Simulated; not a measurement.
A first try at a relaxation of the ions of Al3Ag, space group Pm-3m, using the program through its Python package.

`relax_al3ag.py`:
```python
"""Relax the ions of Al3Ag at fixed cell."""

import dft
from ase import Atoms
from ase.io import write
from ase.neighborlist import neighbor_list
import numpy as np

vectors = np.array([
    [4.081513, 0.0, 0.0],
    [0.0, 4.081513, 0.0],
    [0.0, 0.0, 4.081513],
])
system = (
    dft.Lattice.of(vectors)
    .atom("Al", [0.0, 0.5, 0.5])
    .atom("Al", [0.5, 0.0, 0.5])
    .atom("Al", [0.5, 0.5, 0.0])
    .atom("Ag", [0.0, 0.0, 0.0])
)
# a displaced start

job = (
    system.move(1, to=[0.524501, 0.0, 0.5]).fix(2).calculation()
    .functional(dft.Functional.LDA)
    .basis(470)
    .occupations("cold", width=0.1)
    .kpoints(mesh=(5, 5, 5))
    .relax(max_steps=30, force_tolerance=-0.01)
)
steps = []


def collect(event):
    if event["event"] == "relax_step":
        steps.append(event["data"])


out = job.session().plan().execute(on_event=collect)
rep = out.report
print("step   energy (eV)     max comp. (eV/A)  SCF")
for s in steps:
    print(f"{s['step']:4d} {s['lagrangian_ev']:15.5f} {s['allowed_force_max_ev_ang']:12.4f} {s['n_scf']:5d}")

first, last = steps[0], steps[-1]
symbols = [site.symbol for site in out.lattice.sites]
print(f"energy gained {first['lagrangian_ev'] - last['lagrangian_ev']:.4f} eV in {len(steps) - 1} steps")

relaxed = Atoms(symbols, positions=[site.position_ang for site in out.lattice.sites], cell=out.lattice.cell_ang, pbc=True)
write("relaxed.vasp", relaxed, format="vasp")

print("relaxed fractional positions")
for site in out.lattice.sites:
    print(f"  {site.symbol:2s}", " ".join(f"{v % 1:8.5f}" for v in np.round(site.position_frac, 5)))

print("atom   start x y z (A)              end x y z (A)")
for symbol, a, b in zip(symbols, first["positions_ang"], last["positions_ang"]):
    print(f"{symbol:3s}", " ".join(f"{v:8.4f}" for v in a), "  ", " ".join(f"{v:8.4f}" for v in b))

final = Atoms(symbols, positions=last["positions_ang"], cell=out.lattice.cell_ang, pbc=True)
i, j, d = neighbor_list("ijd", final, 4.5)
print("neighbours within 1.15 times the shortest distance of each atom (A)")
for atom in range(len(final)):
    near = [m for m in np.argsort(d) if i[m] == atom]
    shell = [m for m in near if d[m] < 1.15 * d[near[0]]]
    print(f"{symbols[atom]}{atom} ({len(shell)}):", ", ".join(f"{symbols[j[m]]} {d[m]:.3f}" for m in shell))

print(f"free energy      {rep['free_energy_ev']:.5f} eV")
print(f"per atom         {rep['free_energy_ev'] / len(out.lattice.sites):.5f} eV")
print(f"SCF iterations   {rep['n_iterations']}  (converged: {rep['converged']})")
```

Running `python relax_al3ag.py` prints:
```text
Traceback (most recent call last):
  File "relax_al3ag.py", line 39, in <module>
    out = job.session().plan().execute(on_event=collect)
          ~~~~~~~~~~~^^
  ...
dft.RefusalError: invalid value for `relax.f_tol`: must be finite and > 0; got -0.01 eV/Å
```
(Library frames cut from the traceback.)

Why does it end like this?

The fault: force tolerance negative. Mended:

```diff
--- before
+++ after
@@ -28,3 +28,3 @@
     .kpoints(mesh=(5, 5, 5))
-    .relax(max_steps=30, force_tolerance=-0.01)
+    .relax(max_steps=30)
 )
```

With that change:

Running `python relax_al3ag.py` prints:
```text
step   energy (eV)     max comp. (eV/A)  SCF
   1     -8996.55867       0.3110     5
   2     -8996.57320       0.0525     4
   3     -8996.57417       0.0024     5
   4     -8996.57417       0.0024     2
energy gained 0.0155 eV in 3 steps
relaxed fractional positions
  Al  0.00051  0.50000  0.50000
  Al  0.50058  0.00000  0.50000
  Al  0.50000  0.50000  0.00000
  Ag  0.00011  0.00000  0.00000
atom   start x y z (A)              end x y z (A)
Al    0.0000   2.0408   2.0408      0.0021   2.0408   2.0408
Al    2.1408   0.0000   2.0408      2.0431   0.0000   2.0408
Al    2.0408   2.0408   0.0000      2.0408   2.0408   0.0000
Ag    0.0000   0.0000   0.0000      0.0005   0.0000   0.0000
neighbours within 1.15 times the shortest distance of each atom (A)
Al0 (12): Al 2.885, Al 2.885, Al 2.886, Al 2.886, Ag 2.886, Ag 2.886, Ag 2.886, Ag 2.886, Al 2.886, Al 2.886, Al 2.888, Al 2.888
Al1 (12): Ag 2.885, Ag 2.885, Al 2.886, Al 2.886, Al 2.886, Al 2.886, Al 2.886, Al 2.886, Al 2.886, Al 2.886, Ag 2.887, Ag 2.887
Al2 (12): Al 2.885, Al 2.885, Ag 2.886, Ag 2.886, Al 2.886, Al 2.886, Al 2.886, Al 2.886, Ag 2.886, Ag 2.886, Al 2.888, Al 2.888
Ag3 (12): Al 2.885, Al 2.885, Al 2.886, Al 2.886, Al 2.886, Al 2.886, Al 2.886, Al 2.886, Al 2.886, Al 2.886, Al 2.887, Al 2.887
free energy      -8996.57417 eV
per atom         -2249.14354 eV
SCF iterations   2  (converged: True)
```

It writes `relaxed.vasp`:
```text
Al Ag
 1.0000000000000000
     4.0815130000000002    0.0000000000000000    0.0000000000000000
     0.0000000000000000    4.0815130000000002    0.0000000000000000
     0.0000000000000000    0.0000000000000000    4.0815130000000002
 Al  Ag
   3   1
Cartesian
  0.0020738206647318  2.0407565000000001  2.0407565000000001
  2.0431036727429062  0.0000000000000000  2.0407565000000001
  2.0407565000000001  2.0407565000000001  0.0000000000000000
  0.0004576357774565  0.0000000000000000  0.0000000000000000
```

Absolute energies stand on the zero of these potentials, so only differences at equal settings mean something. For a metal this k-point mesh is coarse: on a finer one energies can move by several to tens of meV an atom and pressures by half a GPa or more, differences at one mesh by less. Energies along a relaxation are free energies. A last row that repeats the one before re-solves the same geometry more tightly. This cell is a computed structure, which may not be the phase found in nature. Run time: 11 s on 1 thread of Arm Neoverse V1, on a shared host, peak memory 0.46 GiB.

(Lines on the test bed's own set-up are left out of the output.)
